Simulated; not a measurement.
# KNb2W2: from a guess to a relaxed structure, part 3 of 4

Where does this trial cell of KNb2W2 go when cell and atoms are let free?

DFT PBE, scalar-relativistic, plane waves, PAW.

## Step 5: Relaxation on the finer mesh

The end of the coarse run is made exact in the group found at a tolerance of 0.06 Å and reduced to its primitive cell.

Contents of input.yaml:

```yaml
crystal:
  lattice:
    - [4.2033539739, 0.0, 0.0]
    - [0.0, 4.2033539739, 0.0]
    - [0.0, 0.0, 6.7347728808]
  atoms:
    - { symbol: K, position: [0.0, 0.0, 0.0] }
    - { symbol: Nb, position: [0.5, 0.5, 0.7318117334] }
    - { symbol: Nb, position: [0.5, 0.5, 0.2681882666] }
    - { symbol: W, position: [0.5, 0.0, 0.5] }
    - { symbol: W, position: [0.0, 0.5, 0.5] }
basis:
  ecutwfc: 420
kpoints:
  mp_grid: { grid: [10, 10, 6] }
hamiltonian:
  xc: pbe
scf:
  occupations: { method: gaussian, width: 0.1 }
output:
  forces: true
  stress: true
  eigenvalues: true
  write_density: true
  write_potential: true
  elf: true
  volumetric_format: npy
relax:
  adjacent_minimum: "off"
  f_tol: 0.01
  max_steps: 80
  cell: { stress_tol: 0.05 }
```

Started as:

```bash
$ dft run input.yaml --threads 1 --pin off --max-ram 2560MiB --backend cpu --events-out ev --progress --plain --runs-dir out
```

What it wrote:

```text
Warning: RAYON_NUM_THREADS=1 ignored (pool sized by the plan → 1); use --threads N
[... 10 set-up lines as earlier in the session ...]
Crystal: 5 atoms, lattice volume = 118.991 Å³
Basis set: ecut = 420 eV, 2291 PW (Γ), exchange–correlation on 60×60×96 points (8 copies of the dense FFT grid, shifted against one another)
Bands: 38, of which v1, the nominal top of the filled ones, is band 32 counted from 1 (31 counted from 0)
[... 1 set-up line as earlier in the session ...]
Space group: P4/mmm (ITA 123), of the structure as read, at distance tolerance 4.9e-5 Å
k-points: 84 of 600
[... 10 set-up lines as earlier in the session ...]
SCF iter   1: F=—  HF=-31406.286189 eV  |F-HF|=—  |Δ(HF+E_count)|=         —  Δρ=9.12e-3  dr2=1.32e-1  ethr=1.77e-3  ⟨swp⟩=5.0  Hψ=12594  notcnv=0
preconditioner: auto → Kerker (q_TF=auto, 2.454 Å⁻¹)  [metal: Δε(μ)=0.027 eV  Ē_g=5.837 eV  σ=0.100 eV  W_gap=0.15  n_scr=36 (ndim 8)  ℏωp=18.3 eV  f_vac=0.000  D(μ)=5.35/eV (n_scr^D=46)]
SCF iter   2: F=—  HF=-31406.262055 eV  |F-HF|=—  |Δ(HF+E_count)|=   2.41e-2  Δρ=4.56e-3  dr2=3.45e-2  ethr=2.09e-4  ⟨swp⟩=1.0  Hψ=3868  notcnv=0
SCF iter   3: F=—  HF=-31406.252994 eV  |F-HF|=—  |Δ(HF+E_count)|=   9.06e-3  Δρ=9.81e-4  dr2=3.18e-3  ethr=5.48e-5  ⟨swp⟩=2.0  Hψ=3898  notcnv=0
SCF iter   4: F=—  HF=-31406.252313 eV  |F-HF|=—  |Δ(HF+E_count)|=   6.81e-4  Δρ=3.29e-4  dr2=4.44e-4  ethr=5.05e-6  ⟨swp⟩=2.0  Hψ=3607  notcnv=0
SCF iter   5: F=—  HF=-31406.252216 eV  |F-HF|=—  |Δ(HF+E_count)|=   9.66e-5  Δρ=1.19e-4  dr2=2.91e-5  ethr=7.05e-7  ⟨swp⟩=2.0  Hψ=3744  notcnv=0
SCF iter   6: F=—  HF=-31406.252197 eV  |F-HF|=—  |Δ(HF+E_count)|=   1.94e-5  Δρ=3.20e-5  dr2=1.60e-6  ethr=4.62e-8  ⟨swp⟩=2.0  Hψ=3963  notcnv=0  defer=9
SCF iter   7: F=-31406.252197 eV  HF=-31406.252197 eV  |F-HF|=1.76e-8  |Δ(HF+E_count)|=   7.97e-9  Δρ=8.55e-6  dr2=9.69e-8  ethr=1.59e-10  ⟨swp⟩=11.1  Hψ=22699  notcnv=0
SCF 1 converged in 7 iterations: F = -31406.252197 eV  dr2 = 9.69e-8
relax step   1: F+E_penalty+E_count = -31406.25219699 eV  Δ(F+E_penalty+E_count) = +0.000e0 eV  max|allowed force component| = 2.540e-1 eV/Å  Δτ_max = 0.0000 Å  P = +0.316 GPa  Ω = 118.991 Å³  (7 SCF iters, dr2 threshold 1.00e-7 eV, accepted)
Crystal: 5 atoms, lattice volume = 118.276 Å³
Basis set: ecut = 420 eV, 2279 PW (Γ), exchange–correlation on 60×60×96 points (8 copies of the dense FFT grid, shifted against one another)
[... 2 set-up lines as earlier in the session ...]
iter 1 solved again at ethr=6.17e-4 eV; its pass at ethr=3.10e-3 eV (dr2=3.89e-1 eV) is discarded
SCF iter   1: F=—  HF=-31406.305193 eV  |F-HF|=—  |Δ(HF+E_count)|=         —  Δρ=7.92e-3  dr2=3.88e-1  ethr=6.17e-4  ⟨swp⟩=1.0  Hψ=17181  notcnv=0
preconditioner: auto → Kerker (q_TF=auto, 2.456 Å⁻¹)  [metal: Δε(μ)=0.006 eV  Ē_g=5.882 eV  σ=0.100 eV  W_gap=0.04  n_scr=36 (ndim 8)  ℏωp=18.4 eV  f_vac=0.000  D(μ)=7.26/eV (n_scr^D=66)]
SCF iter   2: F=—  HF=-31406.278637 eV  |F-HF|=—  |Δ(HF+E_count)|=   2.66e-2  Δρ=3.73e-3  dr2=8.72e-2  ethr=6.16e-4  ⟨swp⟩=1.0  Hψ=3193  notcnv=0
SCF iter   3: F=—  HF=-31406.269742 eV  |F-HF|=—  |Δ(HF+E_count)|=   8.90e-3  Δρ=6.86e-4  dr2=2.08e-3  ethr=1.38e-4  ⟨swp⟩=2.0  Hψ=3450  notcnv=0
SCF iter   4: F=—  HF=-31406.269512 eV  |F-HF|=—  |Δ(HF+E_count)|=   2.30e-4  Δρ=2.42e-4  dr2=2.00e-4  ethr=3.31e-6  ⟨swp⟩=2.0  Hψ=4123  notcnv=0
SCF iter   5: F=—  HF=-31406.269446 eV  |F-HF|=—  |Δ(HF+E_count)|=   6.63e-5  Δρ=7.27e-5  dr2=1.85e-5  ethr=3.17e-7  ⟨swp⟩=2.0  Hψ=3903  notcnv=0
SCF iter   6: F=—  HF=-31406.269442 eV  |F-HF|=—  |Δ(HF+E_count)|=   3.75e-6  Δρ=2.32e-5  dr2=8.36e-7  ethr=2.94e-8  ⟨swp⟩=2.0  Hψ=4001  notcnv=0
SCF iter   7: F=-31406.269442 eV  HF=-31406.269442 eV  |F-HF|=6.04e-10  |Δ(HF+E_count)|=   8.61e-9  Δρ=5.38e-6  dr2=4.43e-8  ethr=7.94e-10  ⟨swp⟩=10.7  Hψ=22071  notcnv=0
the search or the solves at the SCF's close seem to have found levels that the self-consistency loop had missed (the run counts 1). By its estimate they hold under 1e-12 electrons; where the run keeps them, the occupations were computed again with them
SCF 2 converged in 7 iterations: F = -31406.269442 eV  dr2 = 4.43e-8
relax step   2: F+E_penalty+E_count = -31406.26944234 eV  Δ(F+E_penalty+E_count) = -1.725e-2 eV  max|allowed force component| = 1.971e-1 eV/Å  Δτ_max = 0.0330 Å  P = -0.483 GPa  Ω = 118.276 Å³  energy of the carried Pulay correction = +1.255e-4 eV  (7 SCF iters, dr2 threshold 5.00e-7 eV, accepted)
Crystal: 5 atoms, lattice volume = 118.395 Å³
Basis set: ecut = 420 eV, 2287 PW (Γ), exchange–correlation on 60×60×96 points (8 copies of the dense FFT grid, shifted against one another)
iter 1 solved again at ethr=5.89e-5 eV; its pass at ethr=3.10e-3 eV (dr2=3.71e-2 eV) is discarded
SCF iter   1: F=—  HF=-31406.276309 eV  |F-HF|=—  |Δ(HF+E_count)|=         —  Δρ=2.73e-3  dr2=3.77e-2  ethr=5.89e-5  ⟨swp⟩=1.0  Hψ=12382  notcnv=0
preconditioner: auto → Kerker (q_TF=auto, 2.456 Å⁻¹)  [metal: Δε(μ)=0.009 eV  Ē_g=5.907 eV  σ=0.100 eV  W_gap=0.05  n_scr=36 (ndim 8)  ℏωp=18.4 eV  f_vac=0.000  D(μ)=5.69/eV (n_scr^D=46)]
SCF iter   2: F=—  HF=-31406.273901 eV  |F-HF|=—  |Δ(HF+E_count)|=   2.41e-3  Δρ=1.27e-3  dr2=8.21e-3  ethr=5.89e-5  ⟨swp⟩=1.0  Hψ=3192  notcnv=0
SCF iter   3: F=—  HF=-31406.273167 eV  |F-HF|=—  |Δ(HF+E_count)|=   7.34e-4  Δρ=2.05e-4  dr2=1.26e-4  ethr=1.30e-5  ⟨swp⟩=2.0  Hψ=3508  notcnv=0
SCF iter   4: F=—  HF=-31406.273146 eV  |F-HF|=—  |Δ(HF+E_count)|=   2.11e-5  Δρ=6.04e-5  dr2=1.65e-5  ethr=2.00e-7  ⟨swp⟩=2.0  Hψ=4134  notcnv=0
SCF iter   5: F=—  HF=-31406.273142 eV  |F-HF|=—  |Δ(HF+E_count)|=   3.53e-6  Δρ=2.52e-5  dr2=2.01e-6  ethr=2.61e-8  ⟨swp⟩=2.0  Hψ=3564  notcnv=0
SCF iter   6: F=-31406.273142 eV  HF=-31406.273142 eV  |F-HF|=1.33e-8  |Δ(HF+E_count)|=   5.44e-7  Δρ=7.16e-6  dr2=7.55e-8  ethr=7.94e-10  ⟨swp⟩=10.8  Hψ=22496  notcnv=0
SCF 3 converged in 6 iterations: F = -31406.273142 eV  dr2 = 7.55e-8
relax step   3: F+E_penalty+E_count = -31406.27314169 eV  Δ(F+E_penalty+E_count) = -3.699e-3 eV  max|allowed force component| = 3.912e-3 eV/Å  Δτ_max = 0.0179 Å  P = +0.269 GPa  Ω = 118.395 Å³  energy of the carried Pulay correction = +1.046e-4 eV  (6 SCF iters, dr2 threshold 5.00e-7 eV, accepted)
Crystal: 5 atoms, lattice volume = 119.481 Å³
Basis set: ecut = 420 eV, 2311 PW (Γ), exchange–correlation on 60×60×96 points (8 copies of the dense FFT grid, shifted against one another)
iter 1 solved again at ethr=4.08e-5 eV; its pass at ethr=3.10e-3 eV (dr2=2.57e-2 eV) is discarded
SCF iter   1: F=—  HF=-31406.276112 eV  |F-HF|=—  |Δ(HF+E_count)|=         —  Δρ=2.24e-3  dr2=2.65e-2  ethr=4.08e-5  ⟨swp⟩=1.8  Hψ=14298  notcnv=0
preconditioner: auto → Kerker (q_TF=auto, 2.452 Å⁻¹)  [metal: Δε(μ)=0.012 eV  Ē_g=5.909 eV  σ=0.100 eV  W_gap=0.07  n_scr=36 (ndim 8)  ℏωp=18.3 eV  f_vac=0.000  D(μ)=5.62/eV (n_scr^D=46)]
SCF iter   2: F=—  HF=-31406.274376 eV  |F-HF|=—  |Δ(HF+E_count)|=   1.74e-3  Δρ=9.34e-4  dr2=4.76e-3  ethr=4.08e-5  ⟨swp⟩=1.0  Hψ=3196  notcnv=0
SCF iter   3: F=—  HF=-31406.273903 eV  |F-HF|=—  |Δ(HF+E_count)|=   4.73e-4  Δρ=2.03e-4  dr2=2.12e-4  ethr=7.55e-6  ⟨swp⟩=1.6  Hψ=3291  notcnv=0
SCF iter   4: F=—  HF=-31406.273858 eV  |F-HF|=—  |Δ(HF+E_count)|=   4.52e-5  Δρ=6.88e-5  dr2=1.45e-5  ethr=3.36e-7  ⟨swp⟩=2.0  Hψ=3548  notcnv=0
SCF iter   5: F=—  HF=-31406.273854 eV  |F-HF|=—  |Δ(HF+E_count)|=   3.69e-6  Δρ=2.38e-5  dr2=1.50e-6  ethr=2.31e-8  ⟨swp⟩=2.0  Hψ=4027  notcnv=0
SCF iter   6: F=-31406.273854 eV  HF=-31406.273854 eV  |F-HF|=4.42e-8  |Δ(HF+E_count)|=   4.33e-7  Δρ=6.25e-6  dr2=8.39e-8  ethr=3.44e-10  ⟨swp⟩=10.1  Hψ=21851  notcnv=0
the search or the solves at the SCF's close seem to have found levels that the self-consistency loop had missed (the run counts 1). By its estimate they hold under 1e-12 electrons; where the run keeps them, the occupations were computed again with them
SCF 4 converged in 6 iterations: F = -31406.273854 eV  dr2 = 8.39e-8
relax step   4: F+E_penalty+E_count = -31406.27385382 eV  Δ(F+E_penalty+E_count) = -7.121e-4 eV  max|allowed force component| = 7.302e-3 eV/Å  Δτ_max = 0.0140 Å  P = -0.023 GPa  Ω = 119.481 Å³  energy of the carried Pulay correction = -8.550e-5 eV  (6 SCF iters, dr2 threshold 2.17e-7 eV, accepted)
Crystal: 5 atoms, lattice volume = 119.408 Å³
iter 1 solved again at ethr=6.73e-7 eV; its pass at ethr=3.10e-3 eV (dr2=4.24e-4 eV) is discarded
SCF iter   1: F=—  HF=-31406.273964 eV  |F-HF|=—  |Δ(HF+E_count)|=         —  Δρ=2.52e-4  dr2=4.00e-4  ethr=6.73e-7  ⟨swp⟩=2.0  Hψ=14561  notcnv=0
preconditioner: auto → Kerker (q_TF=auto, 2.453 Å⁻¹)  [metal: Δε(μ)=0.004 eV  Ē_g=5.907 eV  σ=0.100 eV  W_gap=0.02  n_scr=36 (ndim 8)  ℏωp=18.3 eV  f_vac=0.000  D(μ)=5.97/eV (n_scr^D=46)]
SCF iter   2: F=—  HF=-31406.273937 eV  |F-HF|=—  |Δ(HF+E_count)|=   2.73e-5  Δρ=1.14e-4  dr2=8.12e-5  ethr=6.34e-7  ⟨swp⟩=1.0  Hψ=3195  notcnv=0
SCF iter   3: F=—  HF=-31406.273912 eV  |F-HF|=—  |Δ(HF+E_count)|=   2.47e-5  Δρ=3.02e-5  dr2=5.88e-6  ethr=1.29e-7  ⟨swp⟩=1.7  Hψ=3297  notcnv=0
SCF iter   4: F=—  HF=-31406.273912 eV  |F-HF|=—  |Δ(HF+E_count)|=   3.83e-8  Δρ=1.14e-5  dr2=4.37e-7  ethr=9.33e-9  ⟨swp⟩=1.9  Hψ=3420  notcnv=0
SCF iter   5: F=—  HF=-31406.273912 eV  |F-HF|=—  |Δ(HF+E_count)|=   1.16e-7  Δρ=4.67e-6  dr2=4.72e-8  ethr=6.93e-10  ⟨swp⟩=2.0  Hψ=4110  notcnv=0
SCF iter   6: F=-31406.273912 eV  HF=-31406.273912 eV  |F-HF|=4.28e-9  |Δ(HF+E_count)|=   1.34e-8  Δρ=1.39e-6  dr2=5.85e-9  ethr=1.11e-11  ⟨swp⟩=7.8  Hψ=17797  notcnv=0
SCF 5 converged in 6 iterations: F = -31406.273912 eV  dr2 = 5.85e-9
relax step   5: F+E_penalty+E_count = -31406.27391164 eV  Δ(F+E_penalty+E_count) = -5.781e-5 eV  max|allowed force component| = 9.496e-4 eV/Å  Δτ_max = 0.0010 Å  P = +0.000 GPa  Ω = 119.408 Å³  energy of the carried Pulay correction = -7.284e-5 eV  (6 SCF iters, dr2 threshold 7.02e-9 eV, accepted)
Initial wavefunctions: pseudopotential atomic-orbital guess (no wavefunctions were taken with the density)
iter 1 solved again at ethr=4.47e-8 eV; its pass at ethr=3.10e-3 eV (dr2=2.82e-5 eV) is discarded
SCF iter   1: F=—  HF=-31406.273969 eV  |F-HF|=—  |Δ(HF+E_count)|=         —  Δρ=8.59e-5  dr2=4.79e-7  ethr=4.47e-8  ⟨swp⟩=3.2  Hψ=20844  notcnv=0
preconditioner: auto → Kerker (q_TF=auto, 2.453 Å⁻¹)  [metal: Δε(μ)=0.004 eV  Ē_g=5.907 eV  σ=0.100 eV  W_gap=0.02  n_scr=36 (ndim 8)  ℏωp=18.3 eV  f_vac=0.000  D(μ)=5.94/eV (n_scr^D=46)]
SCF iter   2: F=—  HF=-31406.273999 eV  |F-HF|=—  |Δ(HF+E_count)|=   3.02e-5  Δρ=4.39e-5  dr2=1.24e-7  ethr=7.60e-10  ⟨swp⟩=2.6  Hψ=5562  notcnv=0
SCF iter   3: F=—  HF=-31406.274013 eV  |F-HF|=—  |Δ(HF+E_count)|=   1.44e-5  Δρ=1.50e-6  dr2=8.75e-10  ethr=1.96e-10  ⟨swp⟩=3.0  Hψ=6196  notcnv=0
SCF iter   4: F=—  HF=-31406.274013 eV  |F-HF|=—  |Δ(HF+E_count)|=   3.21e-9  Δρ=2.08e-7  dr2=8.10e-11  ethr=1.39e-12  ⟨swp⟩=2.0  Hψ=4266  notcnv=0
iter 5 did not close the SCF: its close was put off for the readings that it lacked (scf_convergence_deferred on its scf_iter line)
SCF iter   5: F=-31406.274013 eV  HF=-31406.274013 eV  |F-HF|=3.64e-12  |Δ(HF+E_count)|=  8.00e-11  Δρ=8.30e-8  dr2=1.95e-11  ethr=1.00e-12  ⟨swp⟩=1.0  Hψ=3192  notcnv=0
iter 6 did not close the SCF: its close was put off for the readings that it lacked (scf_convergence_deferred on its scf_iter line)
SCF iter   6: F=-31406.274013 eV  HF=-31406.274013 eV  |F-HF|=3.64e-12  |Δ(HF+E_count)|=  1.09e-11  Δρ=2.50e-8  dr2=1.72e-12  ethr=1.00e-12  ⟨swp⟩=1.0  Hψ=3192  notcnv=0
iter 7 did not close the SCF: its close was put off for the readings that it lacked (scf_convergence_deferred on its scf_iter line)
SCF iter   7: F=-31406.274013 eV  HF=-31406.274013 eV  |F-HF|=7.28e-12  |Δ(HF+E_count)|=  3.64e-12  Δρ=6.84e-9  dr2=7.41e-14  ethr=1.00e-12  ⟨swp⟩=1.0  Hψ=3192  notcnv=0
iter 8 did not close the SCF: its close was put off for the readings that it lacked (scf_convergence_deferred on its scf_iter line)
SCF iter   8: F=-31406.274013 eV  HF=-31406.274013 eV  |F-HF|=1.46e-11  |Δ(HF+E_count)|=  1.09e-11  Δρ=1.88e-9  dr2=5.50e-15  ethr=1.00e-12  ⟨swp⟩=1.0  Hψ=3192  notcnv=0
SCF iter   9: F=-31406.274013 eV  HF=-31406.274013 eV  |F-HF|=1.09e-11  |Δ(HF+E_count)|=  3.64e-12  Δρ=5.78e-10  dr2=7.83e-16  ethr=1.00e-12  ⟨swp⟩=2.3  Hψ=7993  notcnv=0
SCF 6 converged in 9 iterations: F = -31406.274013 eV  dr2 = 7.83e-16
relax step   6: F+E_penalty+E_count = -31406.27401318 eV  Δ(F+E_penalty+E_count) = -1.015e-4 eV  max|allowed force component| = 7.984e-4 eV/Å  Δτ_max = 0.0000 Å  P = -0.001 GPa  Ω = 119.408 Å³  stress off target by 1.05e-2 GPa  SCF on the basis re-selected at this cell (its energy is not comparable with the rows above)  (9 SCF iters)
basis re-selected at this cell: Δ(F+E_penalty+E_count) = -1.015e-4 eV, ΔP = -0.001 GPa vs the last step (what re-selecting the basis moved, of the pressure what is left beyond the Pulay correction that the steps carried, after the strain that the cell walked since its last selection, with what the two solves' SCF thresholds leave and, on support functions, any second-order correction that the steps lacked; it is no measure of the basis error at this ecutwfc). This SCF's stress stands 1.05e-2 GPa from its target on what of the cell is left free (relax.cell.stress_tol is 5.00e-2 GPa) and its largest allowed force component is 7.98e-4 eV/Å (relax.f_tol is 1.00e-2 eV/Å): within both
SCF converged after 9 iterations
Free energy (F): -31406.274013 eV
Harris-Foulkes:  -31406.274013 eV  (|F-HF|=1.09e-11)
Internal energy: -31406.244336 eV  (E = F + TS)
E sigma→0 (E₀):  -31406.259175 eV
Entropy (-TS):   -0.029677 eV (-5.935 meV/atom)
Fermi energy:    12.215771 eV
--- Per-component energies (eV) ---
  E_band       = -751.970689
  E_kinetic    = 1939.266057
  E_local      = -5521.796894  (includes V_loc(G=0)·N_el)
  E_nonlocal   = 262.603580
  E_hartree    = 2062.681388
  E_xc         = -1014.518992
  E_vxc        = -1061.051149  (∫ρ·V_xc dr)
  E_paw        = -24055.540497  (= ΣΔE_a)
  E_vpaw       = -496.354953  (= ΣTr[D̂ρ^β])
  E_aug_tail   = -0.000104  (compensation charges beyond the density's cutoff)
  E_ewald      = -5078.938872
  E_smearing   = -0.029677  (= −TS)
  E_closure    = -0.000000  (closes the sum)
  Σ components = -31406.274013   (vs F -31406.274013, Δ=0.00e0)
--- Forces (eV/Å), atoms counted from 1 ---
  atom   1  K     -0.00000000     0.00000000     0.00000000
  atom   2  Nb     0.00000000     0.00000000     0.00079838
  atom   3  Nb    -0.00000000     0.00000000    -0.00079838
  atom   4  W      0.00000000    -0.00000000     0.00000000
  atom   5  W      0.00000000     0.00000000     0.00000000
  max |Σ_I F_I| component: 1.27e-28 eV/Å
--- Stress (GPa, compression-positive) ---
       -0.006074      -0.000000       0.000000
       -0.000000      -0.006074       0.000000
        0.000000       0.000000       0.010528
  P = ⅓ Tr σ = -0.0005 GPa (-0.005 kbar)
--- Band table (eV; the first three rows and the last of 84) ---
  k-point 0: bands = ["-61.1821", "-61.1315", "-42.3379", "-42.3263", "-25.7296", "-25.7296", "-25.4179", "-25.3139", "-25.2802", "-25.2802", "-18.7019", "-18.4376", "-18.4376", "-18.4252", "-18.3661", "-18.3661", "-17.9431", "-1.4987", "-1.4987", "-1.4542", "5.9653", "7.9565", "8.7702", "9.5932", "9.6213", "9.9692", "9.9692", "10.6617", "11.6718", "11.9915", "12.0211", "12.0211", "13.2741", "13.2987", "13.2987", "14.6332", "15.0082", "15.7173"]
  k-point 1: bands = ["-61.1821", "-61.1315", "-42.3375", "-42.3267", "-25.7296", "-25.7296", "-25.4179", "-25.3139", "-25.2802", "-25.2802", "-18.6930", "-18.4384", "-18.4384", "-18.4353", "-18.3653", "-18.3653", "-17.9422", "-1.4988", "-1.4988", "-1.4561", "6.0233", "7.9947", "8.7719", "9.5739", "9.6294", "9.9508", "9.9508", "10.4460", "11.7149", "11.8886", "12.0910", "12.0910", "13.2351", "13.2966", "13.2966", "14.6884", "15.0142", "15.8937"]
  k-point 2: bands = ["-61.1821", "-61.1315", "-42.3366", "-42.3276", "-25.7295", "-25.7295", "-25.4180", "-25.3139", "-25.2802", "-25.2802", "-18.6728", "-18.4577", "-18.4401", "-18.4401", "-18.3637", "-18.3637", "-17.9406", "-1.4988", "-1.4988", "-1.4597", "6.1495", "8.0776", "8.7753", "9.4127", "9.7092", "9.9160", "9.9160", "10.1722", "11.6859", "11.6921", "12.2419", "12.2419", "13.1644", "13.2834", "13.2834", "14.7923", "15.0229", "15.7926"]
  k-point 83: bands = ["-61.1564", "-61.1564", "-42.3424", "-42.3248", "-25.8356", "-25.7068", "-25.3952", "-25.3952", "-25.2565", "-25.2068", "-18.5140", "-18.5119", "-18.4653", "-18.4653", "-18.3770", "-18.3770", "-17.9329", "-1.6363", "-1.6363", "-1.4171", "7.9678", "7.9678", "8.9831", "9.8834", "10.8906", "10.9655", "11.1668", "11.5001", "11.5001", "11.9664", "12.1338", "12.1338", "12.3039", "12.3039", "13.6298", "14.2323", "14.8092", "14.8630"]
--- Relaxed structure (5 steps of the walk, 5 accepted, 1 SCFs on fresh bases) ---
  F+E_penalty+E_count = -31406.27401318 eV   max|allowed force component| = 7.984e-4 eV/Å   (the final SCF, on the basis selected at the relaxed cell)
  cell:  # Å, volume = 119.4082 Å³
    - [4.151807667848028, -3.7032298953738174e-34, 0.0]
    - [-3.7032298953738174e-34, 4.151807667848028, 0.0]
    - [0.0, 0.0, 6.927234343871755]
  atoms:
    - { symbol: K, position: [3.286073194327368e-35, 8.17043798044904e-36, -1.5454627854687914e-19] }
    - { symbol: Nb, position: [0.5, 0.5, 0.732111765300496] }
    - { symbol: Nb, position: [0.5, 0.5, 0.26788823469950424] }
    - { symbol: W, position: [0.5, -2.031423243769918e-36, 0.5000000000000001] }
    - { symbol: W, position: [-2.4054914886579427e-35, 0.5, 0.5000000000000001] }
```

Run time: 1.7 min. Hardware: 1 thread of Intel Xeon 6975P-C (Granite Rapids), shared host; peak memory 0.66 GiB.

The steps of the relaxation:

```
step  E - E(step 1) (eV/cell)  largest force component (eV/Å)  pressure (GPa)  volume (Å³)
   1                   0.0000                          0.2540            0.32       118.99
   2                  -0.0172                          0.1971           -0.48       118.28
   3                  -0.0209                          0.0039            0.27       118.39
   4                  -0.0217                          0.0073           -0.02       119.48
   5                  -0.0217                          0.0009            0.00       119.41
   6                  -0.0218                          0.0008            0.00       119.41
```

Step 1 is the start. Step 6 repeats the geometry before it on a plane-wave basis chosen anew for that cell, so its energy need not be comparable with the rows above.

|  | before | after | change |
| --- | --- | --- | --- |
| a (Å) | 4.203 | 4.152 | -1.2 % |
| b (Å) | 4.203 | 4.152 | -1.2 % |
| c (Å) | 6.735 | 6.927 | +2.9 % |
| volume (Å³/atom) | 23.80 | 23.88 | +0.4 % |
| shortest distance (Å) | 2.618 | 2.626 | +0.3 % |
| space group (0.01 Å) | P4/mmm | P4/mmm | same |

Forces and stress were held to the start's 16 operations: a distortion of lower symmetry was not tested.

Density in a lattice plane of the grid's cell (edges 4.15 and 6.93 Å, at 0.500 of the third edge), which holds Nb and W.

Ten even steps from '0' (0.04 e/Å³) to '9' (5.17 e/Å³):
```
00000000000000
00000000000000
00000122210000
00001378731000
00001699961000
00001599951000
11001256521001
54210011100124
99510000000159
79620000000269
99510000000159
54210011100124
11001256521001
00001599951000
00001699961000
00001378731000
00000122210000
00000000000000
00000000000000
00000000000000
```
Columns run along the first of these edges and rows up along the second, over one cell in 14 and 20 even steps from the bottom left corner. Atoms in the plane (fractional): Nb at (0.50, 0.73), Nb at (0.50, 0.27), W at (1.00, 0.50).

ELF in the same plane.

Ten even steps from ' ' (0.04) to '@' (0.77):
```
....::--==----------==--::..
::::::::......::......::::::
++==::..::==**##**==::..::==
##**--::==@@@@@@@@@@==::--**
##**==::**@@##--##@@**::==**
++++++--++@@%%++%%@@++--++++
----====--**@@@@@@**--====--
%%##++==--::------::--==++##
++%%%%------::::::------%%%%
  ++%%--::====--====::--%%++
++%%%%------::::::------%%%%
%%##++==--::------::--==++##
----====--**@@@@@@**--====--
++++++--++@@%%++%%@@++--++++
##**==::**@@##--##@@**::==**
##**--::==@@@@@@@@@@==::--**
++==::..::==**##**==::..::==
::::::::......::......::::::
....::--==----------==--::..
  ..::==++**######**++==::..
```
Columns run along the first of these edges and rows up along the second, over one cell in 14 and 20 even steps from the bottom left corner. Atoms in the plane (fractional): Nb at (0.50, 0.73), Nb at (0.50, 0.27), W at (1.00, 0.50).

Both are smooth fields of the valence electrons: close to the nuclei they are not physical.

Maxima of ELF outside the ion cores: 0.61 between the atoms, 1.9 Å from W.

(Part 3 of 4 ends here.)
